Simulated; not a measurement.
# CCl₃GeN: one molecule under many settings

Aim: run CCl₃GeN under a spread of inputs, and see what each costs and gives.

Method: the settings change from run to run; program: unnamed code, Gaussian basis.

### 1 The relaxed structure

An earlier PBE0-D4 in a triple-zeta def2 set relaxation fixed the geometry.

SMILES `N#[C][Ge]([Cl])([Cl])[Cl]`, 6 atoms, charge 0, spin multiplicity 1.

Atoms are counted from 1 here; the program's logs count them from 0.

Bond lengths: N1–C2 1.151 Å, C2–Ge3 1.909 Å, Ge3–Cl4 2.110 Å, Ge3–Cl5 2.110 Å, Ge3–Cl6 2.110 Å. Angles: N1–C2–Ge3 180.0°, C2–Ge3–Cl4 108.5°, C2–Ge3–Cl5 108.5°, C2–Ge3–Cl6 108.5°, Cl4–Ge3–Cl5 110.4°, Cl4–Ge3–Cl6 110.4°, Cl5–Ge3–Cl6 110.4°.

Coordinates:

```
N     1.7154   -1.5456    1.1384
C     0.9496   -0.8574    0.6250
Ge   -0.3209    0.2840   -0.2276
Cl   -1.8601   -0.9120   -1.0366
Cl    0.6606    1.3543   -1.7590
Cl   -1.1026    1.6127    1.2136
```

### 2 B97M-V/cc-pVTZ-DK

This run has unrestricted orbitals, a point charge of 2.00 e beside it.

Input file in.yaml:

```yaml
crystal:
  periodic: [false, false, false]
  atoms:
    - {symbol: N, position_ang: [1.715434, -1.545631, 1.138415]}
    - {symbol: C, position_ang: [0.949556, -0.857357, 0.625004]}
    - {symbol: Ge, position_ang: [-0.320866, 0.283964, -0.227636]}
    - {symbol: Cl, position_ang: [-1.860070, -0.912019, -1.036646]}
    - {symbol: Cl, position_ang: [0.660646, 1.354309, -1.758969]}
    - {symbol: Cl, position_ang: [-1.102600, 1.612732, 1.213632]}
basis:
  gaussian: {orbitals: cc-pVTZ-DK, point_charges: [{charge: 2.00, position_ang: [5.217, -0.727, -0.682]}]}
magnetization: {spin_polarized: true, initial_magnetization: 0}
hamiltonian: {xc: {name: B97M-V}}
output: {forces: true}
```

On the command line:

```sh
$ dft run in.yaml --threads 4 --pin off --events-out ev --progress --plain --max-ram 10444MiB
```

The log of the run, cut to the lines that bear on the results:

```text
Functional definition: B97M-V
  name "B97M-V"
  cite "Mardirossian & Head-Gordon, J. Chem. Phys. 142, 074111 (2015) doi:10.1063/1.4907719"
  cite "Becke, J. Chem. Phys. 107, 8554 (1997) doi:10.1063/1.475007"
  cite "Vydrov & Van Voorhis, J. Chem. Phys. 133, 244103 (2010) doi:10.1063/1.3521275"
  # Of w^i u^j: cxij and so on, Table III.
[...]
  gx(w, u) = cx00 + cx01*u + cx02*u^2 + (cx10 + cx11*u)*w
  gss(w, u) = css00 + css02*u^2 + css10*w + (css32*w^3 + css42*w^4)*u^2
  gos(w, u) = cos00 + cos01*u + cos03*u^3 + cos10*w + cos32*w^3*u^2
[...]
      + integral(e_c_pw_mod_opposite_spin*gos(b97_w_opposite, b97_u_opposite)) + vv10(b, c)
1550 factors; their error is unknown
[...]
mean field -97305.46996931 eV, -3575.9100653559 hartree, gradient 3.0e-5 eV, S^2 0.000000; 0 other end points of the search recorded, 0 dependent functions left out
[...]
reference -97305.47002049 eV, -3575.9100672367 hartree; 48, 48 occupied and 157, 157 virtual orbitals, 1550 factors
Total energy: -97305.47002049 eV, -3575.9100672367 hartree
Relativity: scalar
Atom 0 at     1.715434    -1.545631     1.138415 Å, force     0.733124    -0.026304    -0.171687 eV/Å
Atom 1 at     0.949556    -0.857357     0.625004 Å, force     0.107822    -0.012822    -0.019520 eV/Å
Atom 2 at    -0.320866     0.283964    -0.227636 Å, force    -1.601586     0.254770     0.195453 eV/Å
Atom 3 at    -1.860070    -0.912019    -1.036646 Å, force     0.405658     0.136809     0.107265 eV/Å
Atom 4 at     0.660646     1.354309    -1.758969 Å, force     0.401899    -0.003309    -0.117912 eV/Å
Atom 5 at    -1.102600     1.612732     1.213632 Å, force     0.292800    -0.226332    -0.212979 eV/Å
Dipole moment:    -0.948460     0.403383    -0.161239 e Å
```

Run time: 15 s. Hardware: 4 threads of Arm Neoverse V2, shared host; peak memory 0.6 GiB.

Largest force 1.633 eV/Å, dipole 5.01 D, ⟨S²⟩ 0.000.

### 3 B97M-V/cc-pVTZ-DK

Set apart from the defaults: atoms shaken by 0.03 Å, a point charge of 1.00 e beside it.

Input file in.yaml:

```yaml
crystal:
  periodic: [false, false, false]
  atoms:
    - {symbol: N, position_ang: [1.686352, -1.541974, 1.097213]}
    - {symbol: C, position_ang: [0.971432, -0.888695, 0.658655]}
    - {symbol: Ge, position_ang: [-0.310395, 0.285683, -0.231681]}
    - {symbol: Cl, position_ang: [-1.870805, -0.901777, -1.047995]}
    - {symbol: Cl, position_ang: [0.709053, 1.361360, -1.741890]}
    - {symbol: Cl, position_ang: [-1.108781, 1.648682, 1.221678]}
basis:
  gaussian: {orbitals: cc-pVTZ-DK, point_charges: [{charge: 1.00, position_ang: [6.554, -0.987, -0.744]}]}
hamiltonian: {xc: {name: B97M-V}}
output: {forces: true}
```

The command is unchanged.

The log of the run, cut to the lines that bear on the results:

```text
Functional definition: B97M-V
  name "B97M-V"
  cite "Mardirossian & Head-Gordon, J. Chem. Phys. 142, 074111 (2015) doi:10.1063/1.4907719"
  cite "Becke, J. Chem. Phys. 107, 8554 (1997) doi:10.1063/1.475007"
  cite "Vydrov & Van Voorhis, J. Chem. Phys. 133, 244103 (2010) doi:10.1063/1.3521275"
  # Of w^i u^j: cxij and so on, Table III.
[...]
  gx(w, u) = cx00 + cx01*u + cx02*u^2 + (cx10 + cx11*u)*w
  gss(w, u) = css00 + css02*u^2 + css10*w + (css32*w^3 + css42*w^4)*u^2
  gos(w, u) = cos00 + cos01*u + cos03*u^3 + cos10*w + cos32*w^3*u^2
[...]
      + integral(e_c_pw_mod_opposite_spin*gos(b97_w_opposite, b97_u_opposite)) + vv10(b, c)
1550 factors; their error is unknown
[...]
mean field -97304.33931573 eV, -3575.8685146029 hartree, gradient 2.5e-5 eV, S^2 0.000000; 0 other end points of the search recorded, 0 dependent functions left out
[...]
reference -97304.33936690 eV, -3575.8685164833 hartree; 48, 48 occupied and 157, 157 virtual orbitals, 1550 factors
Total energy: -97304.33936690 eV, -3575.8685164833 hartree
Relativity: scalar
Atom 0 at     1.686352    -1.541974     1.097213 Å, force     9.930964    -8.906951     5.996367 eV/Å
Atom 1 at     0.971432    -0.888695     0.658655 Å, force   -10.292884     9.390221    -6.460139 eV/Å
Atom 2 at    -0.310395     0.285683    -0.231681 Å, force    -0.328747    -0.103155     0.722812 eV/Å
Atom 3 at    -1.870805    -0.901777    -1.047995 Å, force     0.386671     0.222051     0.138337 eV/Å
Atom 4 at     0.709053     1.361360    -1.741890 Å, force     0.021589    -0.096171     0.053833 eV/Å
Atom 5 at    -1.108781     1.648682     1.221678 Å, force     0.331202    -0.480388    -0.490291 eV/Å
Dipole moment:    -0.507996     0.308822    -0.214555 e Å
```

Wall time 8.5 s (4 threads of Arm Neoverse V2, shared host); peak memory 0.44 GiB.

Largest force 15.358 eV/Å, dipole 3.04 D.

### 4 PBEsol/STO-3G

Options: atoms shaken by 0.03 Å, high accuracy, the search for lower states set to light.

Input file in.yaml:

```yaml
crystal:
  periodic: [false, false, false]
  atoms:
    - {symbol: N, position_ang: [1.738826, -1.587429, 1.088623]}
    - {symbol: C, position_ang: [0.947330, -0.885024, 0.631627]}
    - {symbol: Ge, position_ang: [-0.314419, 0.286379, -0.231686]}
    - {symbol: Cl, position_ang: [-1.844965, -0.921681, -1.041401]}
    - {symbol: Cl, position_ang: [0.635201, 1.343290, -1.729652]}
    - {symbol: Cl, position_ang: [-1.091731, 1.580154, 1.190168]}
basis:
  gaussian: {orbitals: STO-3G}
hamiltonian: {xc: {name: PBEsol}}
accuracy: high
scf: {lower_state_search: light}
```

Launched as before.

The log of the run:

```text
Functional definition: PBEsol
  name "PBEsol"
  cite "Perdew et al., Phys. Rev. Lett. 100, 136406 (2008) doi:10.1103/PhysRevLett.100.136406"
  cite "Perdew, Burke & Ernzerhof, Phys. Rev. Lett. 77, 3865 (1996) doi:10.1103/PhysRevLett.77.3865"
  parent pbesol
  exchange = pbesol_x
  correlation = pbesol_c
1040 factors; integrals over basis functions are off by at most 1.5e-8 eV
mean field evaluation 1: about -94679.8588 eV, gradient 5.4e2 eV
mean field evaluation 2: about -94896.0852 eV, gradient 1.0e2 eV
mean field evaluation 4: about -94190.2856 eV, gradient 4.5e2 eV
mean field evaluation 8: about -94973.8073 eV, gradient 2.1e2 eV
mean field evaluation 16: about -95386.1246 eV, gradient 1.5e-3 eV
mean field -95386.12459061 eV, -3505.3754236676 hartree, gradient 2.6e-8 eV, S^2 0.000000; 0 other end points of the search recorded, 0 dependent functions left out
reference -95386.12459260 eV, -3505.3754237406 hartree; 48, 48 occupied and 7, 7 virtual orbitals, 1040 factors
Total energy: -95386.12459260 eV, -3505.3754237406 hartree
```

It took 1.4 s on 4 threads of Arm Neoverse V2, shared host.

### 5 B97M-V/aug-pcseg-2

Input file in.yaml:

```yaml
crystal:
  periodic: [false, false, false]
  atoms:
    - {symbol: N, position_ang: [1.715434, -1.545631, 1.138415]}
    - {symbol: C, position_ang: [0.949556, -0.857357, 0.625004]}
    - {symbol: Ge, position_ang: [-0.320866, 0.283964, -0.227636]}
    - {symbol: Cl, position_ang: [-1.860070, -0.912019, -1.036646]}
    - {symbol: Cl, position_ang: [0.660646, 1.354309, -1.758969]}
    - {symbol: Cl, position_ang: [-1.102600, 1.612732, 1.213632]}
basis:
  gaussian: {orbitals: aug-pcseg-2}
hamiltonian: {xc: {name: B97M-V}}
output: {forces: true}
```

The command is unchanged.

The log of the run, cut to the lines that bear on the results:

```text
Functional definition: B97M-V
  name "B97M-V"
  cite "Mardirossian & Head-Gordon, J. Chem. Phys. 142, 074111 (2015) doi:10.1063/1.4907719"
  cite "Becke, J. Chem. Phys. 107, 8554 (1997) doi:10.1063/1.475007"
  cite "Vydrov & Van Voorhis, J. Chem. Phys. 133, 244103 (2010) doi:10.1063/1.3521275"
  # Of w^i u^j: cxij and so on, Table III.
[...]
  gx(w, u) = cx00 + cx01*u + cx02*u^2 + (cx10 + cx11*u)*w
  gss(w, u) = css00 + css02*u^2 + css10*w + (css32*w^3 + css42*w^4)*u^2
  gos(w, u) = cos00 + cos01*u + cos03*u^3 + cos10*w + cos32*w^3*u^2
[...]
      + integral(e_c_pw_mod_opposite_spin*gos(b97_w_opposite, b97_u_opposite)) + vv10(b, c)
1774 factors; their error is unknown
[...]
mean field -96598.47628401 eV, -3549.9285266384 hartree, gradient 3.2e-5 eV, S^2 0.000000; 0 other end points of the search recorded, 0 dependent functions left out
[...]
reference -96598.47639249 eV, -3549.9285306249 hartree; 48, 48 occupied and 253, 253 virtual orbitals, 1774 factors
Total energy: -96598.47639249 eV, -3549.9285306249 hartree
Atom 0 at     1.715434    -1.545631     1.138415 Å, force     0.038993    -0.034751     0.026630 eV/Å
Atom 1 at     0.949556    -0.857357     0.625004 Å, force    -0.079727     0.071696    -0.054229 eV/Å
Atom 2 at    -0.320866     0.283964    -0.227636 Å, force     0.055727    -0.050803     0.037706 eV/Å
Atom 3 at    -1.860070    -0.912019    -1.036646 Å, force    -0.003151     0.007636    -0.002544 eV/Å
Atom 4 at     0.660646     1.354309    -1.758969 Å, force    -0.007408     0.003343    -0.001344 eV/Å
Atom 5 at    -1.102600     1.612732     1.213632 Å, force    -0.004434     0.002878    -0.006218 eV/Å
Dipole moment:    -0.291949     0.262345    -0.195783 e Å
```

Wall time 18 s (4 threads of Arm Neoverse V2, shared host); peak memory 0.73 GiB.

Largest force 0.120 eV/Å, dipole 2.11 D.

### 6 PBE-QIDH/aug-cc-pVTZ

Options: a grid of angular degree 47.

in.yaml, as its differences from that of step 5:

```diff
@@ -10,4 +10,3 @@
 basis:
-  gaussian: {orbitals: aug-pcseg-2}
-hamiltonian: {xc: {name: B97M-V}}
-output: {forces: true}
+  gaussian: {orbitals: aug-cc-pVTZ, final_grid: {core_spheres: 20, valence_spheres: 16, degree: 47}}
+hamiltonian: {xc: {name: PBE-QIDH}}
```

The command is unchanged.

The log of the run, cut to the lines that bear on the results:

```text
Functional definition: PBE-QIDH
  name "PBE-QIDH"
  cite "Brémond, Sancho-García, Pérez-Jiménez & Adamo, J. Chem. Phys. 141, 031101 (2014) doi:10.1063/1.4890314"
  cite "Perdew, Burke & Ernzerhof, Phys. Rev. Lett. 77, 3865 (1996) doi:10.1103/PhysRevLett.77.3865"
[...]
1776 factors; integrals over basis functions are off by at most 6.6e-4 eV
[...]
mean field -96569.81195037 eV, -3548.8751318064 hartree, gradient 3.9e-6 eV, S^2 0.000000; 0 other end points of the search recorded, 0 dependent functions left out
26 core orbitals not correlated: weight in the atoms' cores, before any rotation towards them, 1.000 or more for the frozen orbitals, at most 0.000 for the correlated occupied ones
reference -96569.81197237 eV, -3548.8751326150 hartree; 22, 22 occupied and 253, 253 virtual orbitals, 1776 factors
second order -34.03901667 eV of doubles, -0.00000000 eV of singles
Total energy: -96581.15831126 eV, -3549.2921028784 hartree
```

Run time: 17 s. Hardware: 4 threads of Arm Neoverse V2, shared host; peak memory 1.3 GiB.

### 7 wB97M-V/def2-TZVPD

This run has the search for lower states set to full.

in.yaml, as its differences from that of step 6:

```diff
@@ -10,3 +10,5 @@
 basis:
-  gaussian: {orbitals: aug-cc-pVTZ, final_grid: {core_spheres: 20, valence_spheres: 16, degree: 47}}
-hamiltonian: {xc: {name: PBE-QIDH}}
+  gaussian: {orbitals: def2-TZVPD}
+hamiltonian: {xc: {name: wB97M-V}}
+scf: {lower_state_search: full}
+output: {forces: true}
```

Launched as before.

The log of the run, cut to the lines that bear on the results:

```text
Functional definition: wB97M-V
  name "wB97M-V"
  cite "Mardirossian & Head-Gordon, J. Chem. Phys. 144, 214110 (2016) doi:10.1063/1.4952647"
  cite "Becke, J. Chem. Phys. 107, 8554 (1997) doi:10.1063/1.475007"
  cite "Vydrov & Van Voorhis, J. Chem. Phys. 133, 244103 (2010) doi:10.1063/1.3521275"
  # Of w^i u^j: cxij and so on, Table III.
[...]
  gx(w, u) = 1 - cx + cx01*u + cx10*w
  gss(w, u) = css00 + css04*u^4 + css10*w + css20*w^2 + css43*w^4*u^3
  gos(w, u) = cos00 + cos10*w + (cos20 + cos21*u)*w^2 + (cos60 + cos61*u)*w^6
[...]
      + integral(e_c_pw_mod_opposite_spin*gos(b97_w_opposite, b97_u_opposite)) + vv10(b, c)
1607 factors; their error is unknown
323 factors; integrals over basis functions are off by at most 2.5e-5 eV
[...]
mean field -96612.97590613 eV, -3550.4613779231 hartree, gradient 8.0e-5 eV, S^2 0.000000; 0 other end points of the search recorded, 0 dependent functions left out
[...]
reference -96612.97600277 eV, -3550.4613814745 hartree; 48, 48 occupied and 218, 218 virtual orbitals, 1607 factors
Total energy: -96612.97600277 eV, -3550.4613814745 hartree
Atom 0 at     1.715434    -1.545631     1.138415 Å, force    -0.168210     0.151499    -0.112291 eV/Å
Atom 1 at     0.949556    -0.857357     0.625004 Å, force     0.195868    -0.175864     0.130624 eV/Å
Atom 2 at    -0.320866     0.283964    -0.227636 Å, force    -0.010412     0.007388    -0.006638 eV/Å
Atom 3 at    -1.860070    -0.912019    -1.036646 Å, force    -0.006693     0.004430    -0.004354 eV/Å
Atom 4 at     0.660646     1.354309    -1.758969 Å, force    -0.004559     0.006193    -0.004962 eV/Å
Atom 5 at    -1.102600     1.612732     1.213632 Å, force    -0.005993     0.006355    -0.002378 eV/Å
Dipole moment:    -0.307590     0.276395    -0.206268 e Å
```

It took 16 s on 4 threads of Arm Neoverse V2, shared host; peak memory 1.4 GiB.

Largest force 0.294 eV/Å, dipole 2.22 D.

### 8 CAM-B3LYP/aug-cc-pVTZ

Set apart from the defaults: D4 dispersion.

in.yaml, as its differences from that of step 7:

```diff
@@ -10,5 +10,3 @@
 basis:
-  gaussian: {orbitals: def2-TZVPD}
-hamiltonian: {xc: {name: wB97M-V}}
-scf: {lower_state_search: full}
-output: {forces: true}
+  gaussian: {orbitals: aug-cc-pVTZ}
+hamiltonian: {xc: {name: CAM-B3LYP}, dispersion: d4}
```

Same command.

The log of the run, cut to the lines that bear on the results:

```text
Functional definition: CAM-B3LYP
  name "CAM-B3LYP"
  cite "Yanai, Tew & Handy, Chem. Phys. Lett. 393, 51 (2004) doi:10.1016/j.cplett.2004.06.011"
  cite "Iikura, Tsuneda, Yanai & Hirao, J. Chem. Phys. 115, 3540 (2001) doi:10.1063/1.1383587"
  cite "Becke, Phys. Rev. A 38, 3098 (1988) doi:10.1103/PhysRevA.38.3098"
  cite "Lee, Yang & Parr, Phys. Rev. B 37, 785 (1988) doi:10.1103/PhysRevB.37.785"
  cite "Vosko, Wilk & Nusair, Can. J. Phys. 58, 1200 (1980) doi:10.1139/p80-159"
[...]
  # Exact exchange under (alpha + beta erf(omega r))/r, Becke's under what is left of 1/r.
[...]
1980 factors; their error is unknown
471 factors; integrals over basis functions are off by at most 2.6e-5 eV
[...]
mean field -96622.95003727 eV, -3550.8279204819 hartree, gradient 4.4e-5 eV, S^2 0.000000; 0 other end points of the search recorded, 0 dependent functions left out
reference -96622.95019749 eV, -3550.8279263698 hartree; 48, 48 occupied and 253, 253 virtual orbitals, 1980 factors
Total energy: -96623.19000794 eV, -3550.8367392414 hartree
```

Run time: 8 s. Hardware: 4 threads of Arm Neoverse V2, shared host; peak memory 1.3 GiB.

### 9 HSE06/aug-pcseg-2

Set apart from the defaults: atoms shaken by 0.08 Å, density fitting with cc-pVTZ-jkfit, a grid of angular degree 23, finite nuclei.

Input file in.yaml:

```yaml
crystal:
  periodic: [false, false, false]
  atoms:
    - {symbol: N, position_ang: [1.821848, -1.547311, 1.149872]}
    - {symbol: C, position_ang: [0.919517, -0.922524, 0.579632]}
    - {symbol: Ge, position_ang: [-0.398998, 0.470743, -0.203243]}
    - {symbol: Cl, position_ang: [-1.952362, -0.920156, -0.962467]}
    - {symbol: Cl, position_ang: [0.708516, 1.293282, -1.676163]}
    - {symbol: Cl, position_ang: [-1.022701, 1.575401, 1.195317]}
basis:
  gaussian: {orbitals: aug-pcseg-2, fitting: {mean_field: cc-pVTZ-jkfit}, final_grid: {core_spheres: 8, valence_spheres: 7, degree: 23}, nuclear_model: gaussian}
hamiltonian: {xc: {name: HSE06}}
```

The command is unchanged.

The log of the run, cut to the lines that bear on the results:

```text
Functional definition: HSE06
  name "HSE06"
  cite "Heyd, Scuseria & Ernzerhof, J. Chem. Phys. 118, 8207 (2003) doi:10.1063/1.1564060"
  cite "Krukau, Vydrov, Izmaylov & Scuseria, J. Chem. Phys. 125, 224106 (2006) doi:10.1063/1.2404663"
  cite "Heyd & Scuseria, J. Chem. Phys. 120, 7274 (2004) doi:10.1063/1.1668634"
  cite "Ernzerhof & Perdew, J. Chem. Phys. 109, 3313 (1998) doi:10.1063/1.476928"
  cite "Perdew, Burke & Ernzerhof, Phys. Rev. Lett. 77, 3865 (1996) doi:10.1103/PhysRevLett.77.3865"
  parent pbe
[...]
  # The whole range is PBE's own exchange, as in plane waves. The composition of these papers is wPBEh.
[...]
728 factors; integrals over basis functions are off by at most 9.4e-1 eV
728 factors; integrals over basis functions are off by at most 1.0e-5 eV
[...]
mean field -96594.98017720 eV, -3549.8000470830 hartree, gradient 2.5e-5 eV, S^2 0.000000; 0 other end points of the search recorded, 0 dependent functions left out
reference -96594.98025534 eV, -3549.8000499544 hartree; 48, 48 occupied and 253, 253 virtual orbitals, 728 factors
Total energy: -96594.98025534 eV, -3549.8000499544 hartree
```

It took 4.2 s on 4 threads of Arm Neoverse V2, shared host; peak memory 1.1 GiB.

### 10 BLYP/def2-TZVP

This run has atoms shaken by 0.15 Å, finite nuclei, D3(BJ) dispersion.

Input file in.yaml:

```yaml
crystal:
  periodic: [false, false, false]
  atoms:
    - {symbol: N, position_ang: [1.901429, -1.477892, 0.779807]}
    - {symbol: C, position_ang: [0.979847, -0.791657, 0.623030]}
    - {symbol: Ge, position_ang: [-0.414545, 0.408050, -0.022417]}
    - {symbol: Cl, position_ang: [-1.927302, -0.986567, -1.079137]}
    - {symbol: Cl, position_ang: [0.877604, 1.413140, -1.763181]}
    - {symbol: Cl, position_ang: [-1.226627, 1.760043, 1.037376]}
basis:
  gaussian: {orbitals: def2-TZVP, nuclear_model: gaussian}
hamiltonian: {xc: {name: BLYP}, dispersion: d3bj}
output: {forces: true}
```

The command is unchanged.

The log of the run, cut to the lines that bear on the results:

```text
Functional definition: BLYP
  name "BLYP"
  cite "Becke, Phys. Rev. A 38, 3098 (1988) doi:10.1103/PhysRevA.38.3098"
  cite "Lee, Yang & Parr, Phys. Rev. B 37, 785 (1988) doi:10.1103/PhysRevB.37.785"
[...]
1461 factors; their error is unknown
[...]
mean field -96617.50014459 eV, -3550.6276406200 hartree, gradient 3.0e-5 eV, S^2 0.000000; 0 other end points of the search recorded, 0 dependent functions left out
[...]
reference -96617.50053690 eV, -3550.6276550372 hartree; 48, 48 occupied and 173, 173 virtual orbitals, 1461 factors
Total energy: -96618.03240054 eV, -3550.6472006654 hartree
Atom 0 at     1.901429    -1.477892     0.779807 Å, force     0.343746    -0.339034     0.209278 eV/Å
Atom 1 at     0.979847    -0.791657     0.623030 Å, force    -0.741310     0.631488    -0.003904 eV/Å
Atom 2 at    -0.414545     0.408050    -0.022417 Å, force     3.280575    -5.082529    -6.289226 eV/Å
Atom 3 at    -1.927302    -0.986567    -1.079137 Å, force     0.999342     1.041434     0.866245 eV/Å
Atom 4 at     0.877604     1.413140    -1.763181 Å, force    -1.150988    -0.702380     1.386958 eV/Å
Atom 5 at    -1.226627     1.760043     1.037376 Å, force    -2.731366     4.451021     3.830648 eV/Å
Dipole moment:    -0.532436     0.454257     0.406688 e Å
```

It took 2 s on 4 threads of Arm Neoverse V2, shared host; peak memory 0.33 GiB.

Largest force 8.726 eV/Å, dipole 3.89 D.

### 11 All runs side by side

```tsv
level	charge	multiplicity	geometry	functions	energy (eV)	time
B97M-V/cc-pVTZ-DK	0	1	relaxed, point charge	205	-97305.470	15 s
B97M-V/cc-pVTZ-DK	0	1	shaken, point charge	205	-97304.339	8.5 s
PBEsol/STO-3G	0	1	shaken	55	-95386.125	1.4 s
B97M-V/aug-pcseg-2	0	1	relaxed	301	-96598.476	18 s
PBE-QIDH/aug-cc-pVTZ	0	1	relaxed	301	-96581.158	17 s
wB97M-V/def2-TZVPD	0	1	relaxed	266	-96612.976	16 s
CAM-B3LYP/aug-cc-pVTZ	0	1	relaxed	301	-96623.190	8 s
HSE06/aug-pcseg-2	0	1	shaken	301	-96594.980	4.2 s
BLYP/def2-TZVP	0	1	shaken	221	-96618.032	2 s
```

### 12 Summary of results

| quantity | value |
| --- | --- |
| runs | 9 |
| quickest | PBEsol/STO-3G, 1.4 s |
| slowest | B97M-V/aug-pcseg-2, 18 s |
| spread of total energies, same state and geometry | 42.0 eV |
| dipole, same state and geometry | 2.11 to 2.22 D |

**Reading.** B97M-V/aug-pcseg-2 took 13 times as long as PBEsol/STO-3G. The jobs differ in tasks and options as well as level. At the PBE0-D4/def2-TZVP geometry and in the same state, runs without warnings or point charges leave forces up to 0.29 eV/Å (wB97M-V/def2-TZVPD), against 8.7 eV/Å where the atoms were moved.
